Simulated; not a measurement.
# YbP (Fm-3m): relaxation of cell and ions in Python

What cell does YbP (Fm-3m) relax to? The task is a relaxation of cell and ions, for YbP (Fm-3m).

Program: the Python package of the program. Level of theory: DFT LDA, plane waves, PAW. These are calculated values, not measurements.

**Experimental background.**

“Thermal Properties of Heavy Fermion Compound YbP”, 2001, arxiv:cond-mat/0107085 reports, for a bulk crystal of YbP at 300 K: lattice constant a 5.542 Å.

How close the calculation comes is told below.

## Step 1: Starting point

The structure is cubic, space group Fm-3m (No. 225). Conventional cell: a = 5.551 Å, b = 5.551 Å, c = 5.551 Å, α = 90.00°, β = 90.00°, γ = 90.00°. Yb (site symmetry m-3m) has 6 P at 2.78 Å as nearest neighbours. P (site symmetry m-3m) is surrounded by 6 Yb at 2.78 Å.

The script holds or builds the structure itself.

## Step 2: Script

Contents of vcrelax_ybp.py:

```python
'''Relax cell and ions of YbP.'''

import warnings

import dft as az
from ase.data import atomic_numbers
import matplotlib.pyplot as plt
import numpy as np
from pymatgen.core import Structure
from pymatgen.symmetry.analyzer import SpacegroupAnalyzer
import spglib

SETTINGS = {
    'xc': 'lda',
    'cutoff_ev': 510,
    'fmax': 0.05,
}

def edges_and_angles(cell):
    cell = np.asarray(cell)
    a, b, c = np.linalg.norm(cell, axis=1)
    cosines = cell[1] @ cell[2] / (b * c), cell[0] @ cell[2] / (a * c), cell[0] @ cell[1] / (a * b)
    return (a, b, c, *np.degrees(np.arccos(cosines)))


def main() -> None:
    warnings.simplefilter('ignore', az.DeckWarning)

    crystal = (
        az.Lattice.of((0.0, 2.77575, 2.77575), (2.77575, 0.0, 2.77575), (2.77575, 2.77575, 0.0))
        .atom('Yb', (0.5, 0.5, 0.5))
        .atom('P', (0.0, 0.0, 0.0))
    )

    # every cell quantity that the symmetry leaves free
    job = crystal.calculation()
    job = job.functional(SETTINGS['xc'])
    job = job.basis(SETTINGS['cutoff_ev'])
    job = job.kpoints(8).occupations(az.OccupationsMethod.FERMI_DIRAC)
    job = job.relax(force_tolerance=SETTINGS['fmax'], cell=True)
    job = job.band_table()
    steps = []


    def collect(event):
        if event['event'] == 'relax_step':
            steps.append(event['data'])


    res = job.session().plan().execute(on_event=collect)
    rep = res.report
    for s in steps:
        flag = '' if s['accepted'] else '  (rejected)'
        print('step %2d  E = %.5f eV  largest force component = %.4f eV/A%s' % (s['step'], s['lagrangian_ev'], s['allowed_force_max_ev_ang'], flag))

    first, last = steps[0], steps[-1]
    symbols = [site.symbol for site in res.lattice.sites]
    print(f'energy gained {first["lagrangian_ev"] - last["lagrangian_ev"]:.4f} eV in {len(steps) - 1} steps')
    for label, vectors in (('before', first['cell_ang']), ('after', res.lattice.cell_ang)):
        print(label, 'a b c (A) {:.4f} {:.4f} {:.4f}  angles {:.2f} {:.2f} {:.2f}'.format(*edges_and_angles(vectors)), f' V = {abs(np.linalg.det(vectors)):.3f} A^3')
    print('final stress xx yy zz (GPa, compression positive):', np.round(np.diag(rep['stress_gpa']), 3) + 0.0)

    print('atom   start x y z (A)              end x y z (A)')
    for symbol, a, b in zip(symbols, first['positions_ang'], last['positions_ang']):
        print(f'{symbol:3s}', ' '.join(f'{v:8.4f}' for v in a), '  ', ' '.join(f'{v:8.4f}' for v in b))

    fig, (top, bottom) = plt.subplots(2, 1, sharex=True, figsize=(4.5, 4))
    top.plot([s['lagrangian_ev'] - last['lagrangian_ev'] for s in steps], 'o-')
    top.set_ylabel('E - E(final) (eV)')
    bottom.semilogy([max(s['allowed_force_max_ev_ang'], 1e-6) for s in steps], 's-')
    bottom.set(xlabel='step', ylabel='largest force (eV/A)')
    fig.tight_layout()
    fig.savefig('relax.png', dpi=100)

    fractions = [site.position_frac for site in res.lattice.sites]
    numbers = [atomic_numbers[s] for s in symbols]
    for tolerance in (1e-3, 1e-2, 1e-1):
        print(f'space group at {tolerance} A:', spglib.get_spacegroup((res.lattice.cell_ang, fractions, numbers), symprec=tolerance))

    print('relaxed fractional positions')
    for site in res.lattice.sites:
        print(f'  {site.symbol:2s}', ' '.join(f'{v % 1:8.5f}' for v in np.round(site.position_frac, 5)))

    for key in ('converged', 'n_iterations', 'n_electrons', 'n_kpoints', 'n_pw', 'n_symmetry_ops', 'free_energy_ev', 'fermi_energy_ev'):
        print(f'{key:18s} {rep[key]}')

    final = Structure(res.lattice.cell_ang, [s.symbol for s in res.lattice.sites], [s.position_frac for s in res.lattice.sites])
    analyser = SpacegroupAnalyzer(final, symprec=0.01)
    standard = analyser.get_conventional_standard_structure()
    print(analyser.get_crystal_system(), analyser.get_space_group_symbol(), len(standard), 'atoms in the conventional cell')
    print('a b c (A):', [round(x, 4) for x in standard.lattice.abc], ' angles:', [round(x, 2) for x in standard.lattice.angles])
    print(f'mass density {float(final.density):.3f} g/cm^3')

    print('band  energy (eV)  occupation, at k =', rep['kpoints_frac'][0])
    for band, (e, occ) in enumerate(zip(rep['eigenvalues_ev'][0], rep['occupations'][0]), start=1):
        print(f'{band:4d} {e:12.4f} {occ:9.4f}')


if __name__ == '__main__':
    main()
```

## Step 3: What the engine is handed

The package turns the script's settings into the engine's input:

```yaml
crystal:
  lattice:
    - [0.0, 2.77575, 2.77575]
    - [2.77575, 0.0, 2.77575]
    - [2.77575, 2.77575, 0.0]
  atoms:
    - { symbol: Yb, position: [0.5, 0.5, 0.5] }
    - { symbol: P, position: [0.0, 0.0, 0.0] }
basis:
  ecutwfc: 510.0
kpoints:
  mp_grid:
    grid: [8, 8, 8]
hamiltonian:
  xc: lda
scf:
  occupations:
    method: fermi_dirac
relax:
  f_tol: 0.05
  cell: {}
output:
  eigenvalues: true
```

## Step 4: Launch

Started as:

```bash
$ python vcrelax_ybp.py
```

The log of the run:

```text
step  1  E = -14289.26197 eV  largest force component = 0.0000 eV/A
step  2  E = -14289.27607 eV  largest force component = 0.0000 eV/A
step  3  E = -14289.28829 eV  largest force component = 0.0000 eV/A
step  4  E = -14289.28836 eV  largest force component = 0.0000 eV/A
step  5  E = -14289.28825 eV  largest force component = 0.0000 eV/A
energy gained 0.0263 eV in 4 steps
before a b c (A) 3.9255 3.9255 3.9255  angles 60.00 60.00 60.00  V = 42.773 A^3
after a b c (A) 3.8579 3.8579 3.8579  angles 60.00 60.00 60.00  V = 40.602 A^3
final stress xx yy zz (GPa, compression positive): [-0.01 -0.01 -0.01]
atom   start x y z (A)              end x y z (A)
Yb    2.7757   2.7757   2.7757      2.7280   2.7280   2.7280
P     0.0000   0.0000   0.0000     -0.0000   0.0000   0.0000
space group at 0.001 A: Fm-3m (225)
space group at 0.01 A: Fm-3m (225)
space group at 0.1 A: Fm-3m (225)
relaxed fractional positions
  Yb  0.50000  0.50000  0.50000
  P   0.00000  0.00000  0.00000
converged          True
n_iterations       6
n_electrons        29.0
n_kpoints          29
n_pw               1067
n_symmetry_ops     48
free_energy_ev     -14289.288254946518
fermi_energy_ev    11.921665961183162
cubic Fm-3m 8 atoms in the conventional cell
a b c (A): [5.4559, 5.4559, 5.4559]  angles: [90.0, 90.0, 90.0]
mass density 8.344 g/cm^3
band  energy (eV)  occupation, at k = [0.0, 0.0, 0.0]
   1     -38.9862    2.0000
   2     -11.0931    2.0000
   3     -11.0931    2.0000
   4     -11.0931    2.0000
   5       1.4071    2.0000
   6      11.0143    1.9998
   7      11.0143    1.9998
   8      11.0143    1.9998
   9      11.4042    1.9888
  10      11.4772    1.9768
  11      11.4772    1.9768
  12      11.4772    1.9768
  13      13.5191    0.0000
  14      13.5191    0.0000
  15      13.5191    0.0000
  16      14.5524    0.0000
  17      14.5524    0.0000
  18      14.5524    0.0000
  19      15.5589    0.0000
```

It took 13 s on 1 thread of Arm Neoverse V1, shared host; peak memory 0.48 GiB.

Lines on the test bed's own set-up are left out of the output.

## Step 5: What the engine kept of the run

From the engine's report, whether the script printed it or not:

```csv
item,value
SCF cycles in all,33
k-points solved,29
plane waves,1067
bands,19
valence electrons,29
free energy (eV),-14289.28825
Fermi level (eV),11.922
pressure (GPa; positive when compressed),-0.01
```

## Step 6: How the relaxation went

The steps of the relaxation:

```
step  E - E(step 1) (eV/cell)  largest force component (eV/Å)  pressure (GPa)  volume (Å³)
   1                   0.0000                          0.0000           -3.71        42.77
   2                  -0.0141                          0.0000            2.92        39.20
   3                  -0.0263                          0.0000           -0.20        40.70
   4                  -0.0264                          0.0000           -0.01        40.60
   5                  -0.0263                          0.0000           -0.01        40.60
```

Step 1 is the start. Step 5 repeats the geometry before it on a plane-wave basis chosen anew for that cell, so its energy need not be comparable with the rows above.

Lengths and angles in the start's conventional setting:

|  | before | after | change |
| --- | --- | --- | --- |
| a (Å) | 5.551 | 5.456 | -1.7 % |
| b (Å) | 5.551 | 5.456 | -1.7 % |
| c (Å) | 5.551 | 5.456 | -1.7 % |
| volume (Å³/atom) | 21.39 | 20.30 | -5.1 % |
| shortest distance (Å) | 2.776 | 2.728 | -1.7 % |
| space group (0.01 Å) | Fm-3m | Fm-3m | same |

The run keeps the 48 symmetry operations of the start, so it could not have lowered the symmetry.

## Step 7: What came out

| quantity | value |
| --- | --- |
| free energy | -14289.2883 eV (-7144.6441 eV/atom) |
| moves of the relaxation | 3 |
| energy gained (ahead of the last change of basis) | 13.2 meV/atom |
| last largest force component | 0.0000 eV/Å |
| relaxed conventional cell | a = 5.456 Å, b = 5.456 Å, c = 5.456 Å, α = 90.00°, β = 90.00°, γ = 90.00° |
| space group at the end | Fm-3m |

Against the measured lattice constant a of YbP, 5.542 Å (300 K; “Thermal Properties of Heavy Fermion Compound YbP”, 2001, arxiv:cond-mat/0107085), the calculated 5.456 Å is off by -1.6 %. That is the cell relaxed with LDA, without thermal expansion or zero-point motion. Over 3 moves the cell shrank by 5.1 % in volume, and the space group stayed Fm-3m. Semilocal functionals put the nearly full 4f shell of Yb too close to the Fermi level. Forces vanish by symmetry, so the ions can't move, and the end may be a saddle. The computed bands are complete only to about 3.6 eV above the Fermi level. For a metal this k-point mesh is coarse: on a finer one energies can move by several to tens of meV an atom and pressures by half a GPa or more, differences at one mesh by less. An absolute Fermi energy rests on an arbitrary zero of the periodic potential and has no direct meaning. Energies along a relaxation are free energies. Rows at an unchanged volume are solved on a plane-wave basis chosen afresh for that cell, so the energy jumps there and such rows are no steps of the walk. Edges and angles that the script prints are those of the cell as typed, here a primitive one.
